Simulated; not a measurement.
# C₂H₉B₂N: single points with varied inputs

How do the results and run time of C₂H₉B₂N respond when the settings are drawn wide?

Computed with an electronic-structure code, Gaussian basis. Level: the settings change from run to run.

## Step 1: The relaxed structure

The structure was relaxed beforehand with PBE0-D4 in a triple-zeta def2 set.

SMILES `BN(B)CC`, 14 atoms, charge 0, spin multiplicity 1.

Atoms are counted from 1 here; the program's logs count them from 0.

Bond lengths: B1–N2 1.418 Å, B1–H6 1.199 Å, B1–H7 1.193 Å, N2–B3 1.418 Å, N2–C4 1.468 Å, B3–H8 1.199 Å, B3–H9 1.193 Å, C4–C5 1.515 Å, C4–H10 1.092 Å, C4–H11 1.092 Å, C5–H12 1.093 Å, C5–H13 1.092 Å, C5–H14 1.093 Å. Angles: N2–B1–H6 119.1°, N2–B1–H7 119.2°, H6–B1–H7 121.7°, B1–N2–B3 121.0°, B1–N2–C4 119.5°, B3–N2–C4 119.5°, N2–B3–H8 119.1°, N2–B3–H9 119.2°, H8–B3–H9 121.7°, N2–C4–C5 111.8°, N2–C4–H10 108.6°, N2–C4–H11 108.6°, C5–C4–H10 110.1°, C5–C4–H11 110.1°, H10–C4–H11 107.5°, C4–C5–H12 110.7°, C4–C5–H13 110.8°, C4–C5–H14 110.7° and more.

Geometry (Å):

```xyz
14

B    -0.93179   -0.26993    1.55297
N    -0.22241   -0.58449    0.36567
B     0.69491   -1.66554    0.32676
C    -0.41865    0.24059   -0.83255
C     0.54236    1.41061   -0.87277
H    -1.70243    0.64813    1.54575
H    -0.74942   -0.92725    2.53145
H     1.27225   -1.90372   -0.69632
H     0.86941   -2.31645    1.31095
H    -0.28171   -0.38878   -1.71469
H    -1.44977    0.60092   -0.84209
H     1.57761    1.06024   -0.87574
H     0.38216    2.01239   -1.77026
H     0.40449    2.05407   -0.00015
```

## Step 2: PBE-QIDH/6-31G*

The input, in.yaml:

```yaml
crystal:
  periodic: [false, false, false]
  atoms:
    - {symbol: B, position_ang: [-0.931792, -0.269935, 1.552974]}
    - {symbol: N, position_ang: [-0.222414, -0.584487, 0.365675]}
    - {symbol: B, position_ang: [0.694907, -1.665537, 0.326764]}
    - {symbol: C, position_ang: [-0.418654, 0.240591, -0.832547]}
    - {symbol: C, position_ang: [0.542356, 1.410612, -0.872768]}
    - {symbol: H, position_ang: [-1.702431, 0.648134, 1.545748]}
    - {symbol: H, position_ang: [-0.749420, -0.927254, 2.531453]}
    - {symbol: H, position_ang: [1.272255, -1.903721, -0.696317]}
    - {symbol: H, position_ang: [0.869406, -2.316447, 1.310950]}
    - {symbol: H, position_ang: [-0.281710, -0.388781, -1.714691]}
    - {symbol: H, position_ang: [-1.449770, 0.600924, -0.842092]}
    - {symbol: H, position_ang: [1.577610, 1.060237, -0.875744]}
    - {symbol: H, position_ang: [0.382164, 2.012392, -1.770257]}
    - {symbol: H, position_ang: [0.404493, 2.054071, -0.000148]}
basis:
  gaussian: {orbitals: "6-31G*"}
hamiltonian: {xc: {name: PBE-QIDH}}
output: {forces: true}
```

Command:

```bash
> dft run in.yaml --threads 4 --pin off --events-out ev --progress --plain --max-ram 10444MiB
```

Standard output:

```text
Functional definition: PBE-QIDH
  name "PBE-QIDH"
  cite "Brémond, Sancho-García, Pérez-Jiménez & Adamo, J. Chem. Phys. 141, 031101 (2014) doi:10.1063/1.4890314"
  cite "Perdew, Burke & Ernzerhof, Phys. Rev. Lett. 77, 3865 (1996) doi:10.1103/PhysRevLett.77.3865"
  parameter a = 3^(-1/3)
  parameter c = 1/3
  exchange = (1 - a)*pbe_x + a*exact_x
  correlation = (1 - c)*pbe_c + c*(mp2_os + mp2_ss)
993 factors; integrals over basis functions are off by at most 8.7e-4 eV
mean field evaluation 1: about -5047.0079 eV, gradient 3.2e1 eV
mean field evaluation 2: about -5047.0659 eV, gradient 3.2e1 eV
mean field evaluation 4: about -5049.4966 eV, gradient 4.1e0 eV
mean field evaluation 8: about -5049.5345 eV, gradient 2.9e-2 eV
mean field evaluation 16: about -5049.5345 eV, gradient 2.5e-6 eV
mean field -5049.53454989 eV, -185.5669720110 hartree, gradient 2.5e-6 eV, S^2 0.000000; 0 other end points of the search recorded, 0 dependent functions left out
5 core orbitals not correlated: weight in the atoms' cores, before any rotation towards them, 1.000 or more for the frozen orbitals, at most 0.000 for the correlated occupied ones
reference -5049.53455852 eV, -185.5669723283 hartree; 14, 14 occupied and 74, 74 virtual orbitals, 993 factors
second order -17.77857657 eV of doubles, -0.00000000 eV of singles
the calculation of the forces begins
Total energy: -5055.46075071 eV, -185.7847558744 hartree
Atom 0 at    -0.931792    -0.269935     1.552974 Å, force    -0.050867     0.027023     0.107436 eV/Å
Atom 1 at    -0.222414    -0.584487     0.365675 Å, force    -0.020325     0.080942    -0.115888 eV/Å
Atom 2 at     0.694907    -1.665537     0.326764 Å, force     0.083985    -0.088365     0.005152 eV/Å
Atom 3 at    -0.418654     0.240591    -0.832547 Å, force    -0.064817    -0.037452    -0.041925 eV/Å
Atom 4 at     0.542356     1.410612    -0.872768 Å, force     0.066644     0.050875     0.028560 eV/Å
Atom 5 at    -1.702431     0.648134     1.545748 Å, force     0.049034    -0.066325     0.009853 eV/Å
Atom 6 at    -0.749420    -0.927254     2.531453 Å, force    -0.023211     0.050914    -0.054735 eV/Å
Atom 7 at     1.272255    -1.903721    -0.696317 Å, force    -0.036140     0.007063     0.074354 eV/Å
Atom 8 at     0.869406    -2.316447     1.310950 Å, force    -0.000736     0.031922    -0.071308 eV/Å
Atom 9 at    -0.281710    -0.388781    -1.714691 Å, force    -0.014775     0.051848     0.073201 eV/Å
Atom 10 at    -1.449770     0.600924    -0.842092 Å, force     0.085048    -0.033367    -0.001162 eV/Å
Atom 11 at     1.577610     1.060237    -0.875744 Å, force    -0.085498     0.019825    -0.002657 eV/Å
Atom 12 at     0.382164     2.012392    -1.770257 Å, force     0.009211    -0.039443     0.056927 eV/Å
Atom 13 at     0.404493     2.054071    -0.000148 Å, force     0.002446    -0.055459    -0.067808 eV/Å
Dipole moment:    -0.029048     0.193949    -0.258392 e Å
```

Wall time 2.9 s (4 threads of AMD EPYC 7B13, shared host).

Largest force 0.143 eV/Å, dipole 1.56 D.

## Step 3: B97/def2-SVP

Set apart from the defaults: atoms shaken by 0.15 Å, a grid of angular degree 23.

The input, in.yaml:

```yaml
crystal:
  periodic: [false, false, false]
  atoms:
    - {symbol: B, position_ang: [-1.224781, -0.205568, 1.521678]}
    - {symbol: N, position_ang: [-0.295948, -0.398725, 0.164825]}
    - {symbol: B, position_ang: [0.749890, -1.897093, 0.097383]}
    - {symbol: C, position_ang: [-0.328718, 0.204082, -0.986943]}
    - {symbol: C, position_ang: [0.456038, 1.141393, -0.903146]}
    - {symbol: H, position_ang: [-1.686622, 0.894947, 1.509984]}
    - {symbol: H, position_ang: [-0.911464, -0.809494, 2.408558]}
    - {symbol: H, position_ang: [1.287064, -2.139251, -0.575991]}
    - {symbol: H, position_ang: [0.847211, -2.390737, 1.154140]}
    - {symbol: H, position_ang: [-0.176446, -0.439995, -2.022998]}
    - {symbol: H, position_ang: [-1.568291, 0.313973, -1.026478]}
    - {symbol: H, position_ang: [1.531584, 1.092494, -1.072473]}
    - {symbol: H, position_ang: [0.598186, 2.020296, -1.853044]}
    - {symbol: H, position_ang: [0.537781, 1.934769, 0.062999]}
basis:
  gaussian: {orbitals: def2-SVP, final_grid: {core_spheres: 8, valence_spheres: 7, degree: 23}}
hamiltonian: {xc: {name: B97}}
```

Same command.

Standard output:

```text
Functional definition: B97
  name "B97"
  cite "Becke, J. Chem. Phys. 107, 8554 (1997) doi:10.1063/1.475007"
  parameter cx = 0.1943
  parameter cx0 = 0.8094
  parameter cx1 = 0.5073
  parameter cx2 = 0.7481
  parameter css0 = 0.1737
  parameter css1 = 2.3487
  parameter css2 = -2.4868
  parameter cos0 = 0.9454
  parameter cos1 = 0.7471
  parameter cos2 = -4.5961
  exchange = spin_sum(e_x_unif_s*poly(b97_u_x, cx0, cx1, cx2)) + cx*exact_x
  correlation = spin_sum(e_c_pw_same_spin*poly(b97_u_same, css0, css1, css2))
      + integral(e_c_pw_opposite_spin*poly(b97_u_opposite, cos0, cos1, cos2))
1318 factors; their error is unknown
mean field evaluation 1: about -5038.9925 eV, gradient 6.5e1 eV
mean field evaluation 2: about -5001.9867 eV, gradient 1.3e2 eV
mean field evaluation 4: about -5049.3083 eV, gradient 9.8e0 eV
mean field evaluation 8: about -5049.5119 eV, gradient 1.4e-1 eV
mean field evaluation 16: about -5049.4865 eV, gradient 7.6e-5 eV
mean field -5049.48651683 eV, -185.5652068287 hartree, gradient 7.6e-5 eV, S^2 0.000000; 0 other end points of the search recorded, 0 dependent functions left out
reference -5049.48654613 eV, -185.5652079053 hartree; 19, 19 occupied and 96, 96 virtual orbitals, 1318 factors
Total energy: -5049.48654613 eV, -185.5652079053 hartree
```

Wall time 0.75 s (4 threads of AMD EPYC 7B13, shared host).

## Step 4: r2SCAN0/def2-TZVPP

Options: D3(BJ) dispersion, relativity set to scalar.

The input, in.yaml:

```yaml
crystal:
  periodic: [false, false, false]
  atoms:
    - {symbol: B, position_ang: [-0.931792, -0.269935, 1.552974]}
    - {symbol: N, position_ang: [-0.222414, -0.584487, 0.365675]}
    - {symbol: B, position_ang: [0.694907, -1.665537, 0.326764]}
    - {symbol: C, position_ang: [-0.418654, 0.240591, -0.832547]}
    - {symbol: C, position_ang: [0.542356, 1.410612, -0.872768]}
    - {symbol: H, position_ang: [-1.702431, 0.648134, 1.545748]}
    - {symbol: H, position_ang: [-0.749420, -0.927254, 2.531453]}
    - {symbol: H, position_ang: [1.272255, -1.903721, -0.696317]}
    - {symbol: H, position_ang: [0.869406, -2.316447, 1.310950]}
    - {symbol: H, position_ang: [-0.281710, -0.388781, -1.714691]}
    - {symbol: H, position_ang: [-1.449770, 0.600924, -0.842092]}
    - {symbol: H, position_ang: [1.577610, 1.060237, -0.875744]}
    - {symbol: H, position_ang: [0.382164, 2.012392, -1.770257]}
    - {symbol: H, position_ang: [0.404493, 2.054071, -0.000148]}
basis:
  gaussian: {orbitals: def2-TZVPP}
hamiltonian: {xc: {name: r2SCAN0}, dispersion: d3bj, pseudopotentials: {relativity: scalar}}
output: {forces: true}
```

Same command.

Standard output:

```text
Warning: the engine holds no damping parameters fitted to this dispersion correction and functional, so the run takes those fitted to r2scan0 beside the three-body term, which d3bj leaves out (hamiltonian.dispersion, under Limitations)
Functional definition: r2SCAN0
  name "r2SCAN0"
  cite "Bursch, Neugebauer, Ehlert & Grimme, J. Chem. Phys. 156, 134105 (2022) doi:10.1063/5.0086040"
  cite "Furness, Kaplan, Ning, Perdew & Sun, J. Phys. Chem. Lett. 11, 8208 (2020) doi:10.1021/acs.jpclett.0c02405"
  cite "Furness, Kaplan, Ning, Perdew & Sun, J. Phys. Chem. Lett. 11, 9248 (2020) doi:10.1021/acs.jpclett.0c03077"
  parent r2scan
  parameter a = 0.25
  parameter k0 = 0.174
  parameter k1 = 0.065
  parameter a1 = 4.9479
  exchange = (1 - a)*r2scan_x(k0 = k0, k1 = k1, a1 = a1) + a*exact_x
  correlation = r2scan_c
1384 factors; their error is unknown
mean field evaluation 1: about -5056.7736 eV, gradient 5.9e1 eV
mean field evaluation 2: about -5051.8236 eV, gradient 7.4e1 eV
mean field evaluation 4: about -5064.5552 eV, gradient 3.5e0 eV
mean field evaluation 8: about -5064.5893 eV, gradient 4.3e-2 eV
mean field evaluation 16: about -5064.5739 eV, gradient 2.4e-5 eV
mean field -5064.57393044 eV, -186.1196590520 hartree, gradient 2.6e-5 eV, S^2 0.000000; 0 other end points of the search recorded, 0 dependent functions left out
the calculation of the forces begins
reference -5064.57394271 eV, -186.1196595030 hartree; 19, 19 occupied and 262, 262 virtual orbitals, 1384 factors
Total energy: -5064.66263774 eV, -186.1229189854 hartree
Relativity: scalar
Atom 0 at    -0.931792    -0.269935     1.552974 Å, force     0.003736     0.003749    -0.005300 eV/Å
Atom 1 at    -0.222414    -0.584487     0.365675 Å, force     0.017734    -0.044810     0.077170 eV/Å
Atom 2 at     0.694907    -1.665537     0.326764 Å, force    -0.000044     0.007461    -0.003118 eV/Å
Atom 3 at    -0.418654     0.240591    -0.832547 Å, force    -0.095278    -0.010100    -0.114338 eV/Å
Atom 4 at     0.542356     1.410612    -0.872768 Å, force     0.068877     0.078831     0.000075 eV/Å
Atom 5 at    -1.702431     0.648134     1.545748 Å, force     0.090059    -0.101670    -0.005357 eV/Å
Atom 6 at    -0.749420    -0.927254     2.531453 Å, force    -0.020935     0.076959    -0.118043 eV/Å
Atom 7 at     1.272255    -1.903721    -0.696317 Å, force    -0.067027     0.033399     0.113293 eV/Å
Atom 8 at     0.869406    -2.316447     1.310950 Å, force    -0.022504     0.078520    -0.116516 eV/Å
Atom 9 at    -0.281710    -0.388781    -1.714691 Å, force    -0.017837     0.104934     0.151398 eV/Å
Atom 10 at    -1.449770     0.600924    -0.842092 Å, force     0.175361    -0.059321     0.007136 eV/Å
Atom 11 at     1.577610     1.060237    -0.875744 Å, force    -0.174719     0.049708     0.003048 eV/Å
Atom 12 at     0.382164     2.012392    -1.770257 Å, force     0.024927    -0.103404     0.150610 eV/Å
Atom 13 at     0.404493     2.054071    -0.000148 Å, force     0.017651    -0.114256    -0.140058 eV/Å
Dipole moment:    -0.028685     0.197153    -0.261533 e Å
```

Wall time 6 s (4 threads of AMD EPYC 7B13, shared host); peak memory 0.86 GiB.

Largest force 0.185 eV/Å, dipole 1.58 D.

## Step 5: B97/6-31G*

in.yaml, as its differences from that of step 4:

```diff
@@ -18,4 +18,4 @@
 basis:
-  gaussian: {orbitals: def2-TZVPP}
-hamiltonian: {xc: {name: r2SCAN0}, dispersion: d3bj, pseudopotentials: {relativity: scalar}}
+  gaussian: {orbitals: "6-31G*"}
+hamiltonian: {xc: {name: B97}}
 output: {forces: true}
```

The command is unchanged.

Standard output:

```text
Functional definition: B97
  name "B97"
  cite "Becke, J. Chem. Phys. 107, 8554 (1997) doi:10.1063/1.475007"
  parameter cx = 0.1943
  parameter cx0 = 0.8094
  parameter cx1 = 0.5073
  parameter cx2 = 0.7481
  parameter css0 = 0.1737
  parameter css1 = 2.3487
  parameter css2 = -2.4868
  parameter cos0 = 0.9454
  parameter cos1 = 0.7471
  parameter cos2 = -4.5961
  exchange = spin_sum(e_x_unif_s*poly(b97_u_x, cx0, cx1, cx2)) + cx*exact_x
  correlation = spin_sum(e_c_pw_same_spin*poly(b97_u_same, css0, css1, css2))
      + integral(e_c_pw_opposite_spin*poly(b97_u_opposite, cos0, cos1, cos2))
993 factors; integrals over basis functions are off by at most 8.7e-4 eV
mean field evaluation 1: about -5057.0152 eV, gradient 5.0e1 eV
mean field evaluation 2: about -5051.6963 eV, gradient 6.9e1 eV
mean field evaluation 4: about -5062.7184 eV, gradient 3.1e0 eV
mean field evaluation 8: about -5063.0077 eV, gradient 2.2e-1 eV
mean field evaluation 16: about -5063.0078 eV, gradient 9.9e-6 eV
mean field -5063.00783574 eV, -186.0621061333 hartree, gradient 1.0e-5 eV, S^2 0.000000; 0 other end points of the search recorded, 0 dependent functions left out
the calculation of the forces begins
reference -5063.00785419 eV, -186.0621068115 hartree; 19, 19 occupied and 74, 74 virtual orbitals, 993 factors
Total energy: -5063.00785419 eV, -186.0621068115 hartree
Atom 0 at    -0.931792    -0.269935     1.552974 Å, force    -0.161007     0.056190     0.299506 eV/Å
Atom 1 at    -0.222414    -0.584487     0.365675 Å, force    -0.015948    -0.074778     0.066736 eV/Å
Atom 2 at     0.694907    -1.665537     0.326764 Å, force     0.216899    -0.267451     0.014018 eV/Å
Atom 3 at    -0.418654     0.240591    -0.832547 Å, force    -0.227257    -0.059306    -0.235430 eV/Å
Atom 4 at     0.542356     1.410612    -0.872768 Å, force     0.177899     0.228313    -0.023706 eV/Å
Atom 5 at    -1.702431     0.648134     1.545748 Å, force    -0.036321     0.028763     0.019954 eV/Å
Atom 6 at    -0.749420    -0.927254     2.531453 Å, force    -0.010510    -0.012026     0.054000 eV/Å
Atom 7 at     1.272255    -1.903721    -0.696317 Å, force     0.030066    -0.027681    -0.029879 eV/Å
Atom 8 at     0.869406    -2.316447     1.310950 Å, force     0.025190    -0.042435     0.027449 eV/Å
Atom 9 at    -0.281710    -0.388781    -1.714691 Å, force     0.005126    -0.077784    -0.142547 eV/Å
Atom 10 at    -1.449770     0.600924    -0.842092 Å, force    -0.150863     0.053694    -0.025823 eV/Å
Atom 11 at     1.577610     1.060237    -0.875744 Å, force     0.173704    -0.034108    -0.005541 eV/Å
Atom 12 at     0.382164     2.012392    -1.770257 Å, force    -0.018719     0.109399    -0.149444 eV/Å
Atom 13 at     0.404493     2.054071    -0.000148 Å, force    -0.008260     0.119211     0.130708 eV/Å
Dipole moment:    -0.029036     0.202133    -0.267614 e Å
```

It took 2.6 s on 4 threads of AMD EPYC 7B13, shared host.

Largest force 0.345 eV/Å, dipole 1.62 D.

## Step 6: B97M-V/aug-pcseg-2

This run has high accuracy.

in.yaml, as its differences from that of step 5:

```diff
@@ -18,4 +18,5 @@
 basis:
-  gaussian: {orbitals: "6-31G*"}
-hamiltonian: {xc: {name: B97}}
+  gaussian: {orbitals: aug-pcseg-2}
+hamiltonian: {xc: {name: B97M-V}}
+accuracy: high
 output: {forces: true}
```

Launched as before.

Standard output:

```text
Functional definition: B97M-V
  name "B97M-V"
  cite "Mardirossian & Head-Gordon, J. Chem. Phys. 142, 074111 (2015) doi:10.1063/1.4907719"
  cite "Becke, J. Chem. Phys. 107, 8554 (1997) doi:10.1063/1.475007"
  cite "Vydrov & Van Voorhis, J. Chem. Phys. 133, 244103 (2010) doi:10.1063/1.3521275"
  # Of w^i u^j: cxij and so on, Table III.
  parameter cx00 = 1.000
  parameter cx01 = 1.308
  parameter cx02 = 1.901
  parameter cx10 = 0.416
  parameter cx11 = 3.070
  parameter css00 = 1.000
  parameter css02 = -1.855
  parameter css10 = -5.668
  parameter css32 = -20.497
  parameter css42 = -20.364
  parameter cos00 = 1.000
  parameter cos01 = 1.573
  parameter cos03 = -6.298
  parameter cos10 = 2.535
  parameter cos32 = -6.427
  parameter b = 6.0
  parameter c = 0.01
  gx(w, u) = cx00 + cx01*u + cx02*u^2 + (cx10 + cx11*u)*w
  gss(w, u) = css00 + css02*u^2 + css10*w + (css32*w^3 + css42*w^4)*u^2
  gos(w, u) = cos00 + cos01*u + cos03*u^3 + cos10*w + cos32*w^3*u^2
  exchange = spin_sum(e_x_unif_s*gx(b97_w, b97_u_x))
  correlation = spin_sum(e_c_pw_mod_same_spin*gss(b97_w, b97_u_same))
      + integral(e_c_pw_mod_opposite_spin*gos(b97_w_opposite, b97_u_opposite)) + vv10(b, c)
6393 factors; integrals over basis functions are off by at most 3.4e-9 eV
mean field evaluation 1: about -5053.7251 eV, gradient 7.3e1 eV
mean field evaluation 2: about -5026.9223 eV, gradient 1.2e2 eV
mean field evaluation 4: about -5066.3487 eV, gradient 9.3e0 eV
mean field evaluation 8: about -5066.5430 eV, gradient 1.8e-1 eV
mean field evaluation 16: about -5066.5431 eV, gradient 4.8e-5 eV
mean field -5066.54307853 eV, -186.1920239097 hartree, gradient 4.1e-8 eV, S^2 0.000000; 0 other end points of the search recorded, 0 dependent functions left out
the calculation of the forces begins
reference -5066.54309341 eV, -186.1920244567 hartree; 19, 19 occupied and 418, 418 virtual orbitals, 6393 factors
Total energy: -5066.54309341 eV, -186.1920244567 hartree
Atom 0 at    -0.931792    -0.269935     1.552974 Å, force    -0.014795     0.021868     0.026997 eV/Å
Atom 1 at    -0.222414    -0.584487     0.365675 Å, force     0.038151    -0.103811     0.171377 eV/Å
Atom 2 at     0.694907    -1.665537     0.326764 Å, force     0.032266    -0.018081    -0.009057 eV/Å
Atom 3 at    -0.418654     0.240591    -0.832547 Å, force    -0.137422     0.048795    -0.237990 eV/Å
Atom 4 at     0.542356     1.410612    -0.872768 Å, force     0.056809     0.062441     0.002585 eV/Å
Atom 5 at    -1.702431     0.648134     1.545748 Å, force     0.096998    -0.115956     0.007531 eV/Å
Atom 6 at    -0.749420    -0.927254     2.531453 Å, force    -0.042475     0.113067    -0.143358 eV/Å
Atom 7 at     1.272255    -1.903721    -0.696317 Å, force    -0.068392     0.026127     0.132504 eV/Å
Atom 8 at     0.869406    -2.316447     1.310950 Å, force    -0.015060     0.089762    -0.163654 eV/Å
Atom 9 at    -0.281710    -0.388781    -1.714691 Å, force    -0.031685     0.133199     0.184380 eV/Å
Atom 10 at    -1.449770     0.600924    -0.842092 Å, force     0.216282    -0.077397    -0.000762 eV/Å
Atom 11 at     1.577610     1.060237    -0.875744 Å, force    -0.205319     0.073604     0.004339 eV/Å
Atom 12 at     0.382164     2.012392    -1.770257 Å, force     0.042090    -0.124663     0.197772 eV/Å
Atom 13 at     0.404493     2.054071    -0.000148 Å, force     0.032553    -0.128954    -0.172663 eV/Å
Dipole moment:    -0.030685     0.204653    -0.272701 e Å
```

Wall time 99 s (4 threads of AMD EPYC 7B13, shared host); peak memory 5.4 GiB.

Largest force 0.279 eV/Å, dipole 1.64 D.

[end of part 1 of 2]
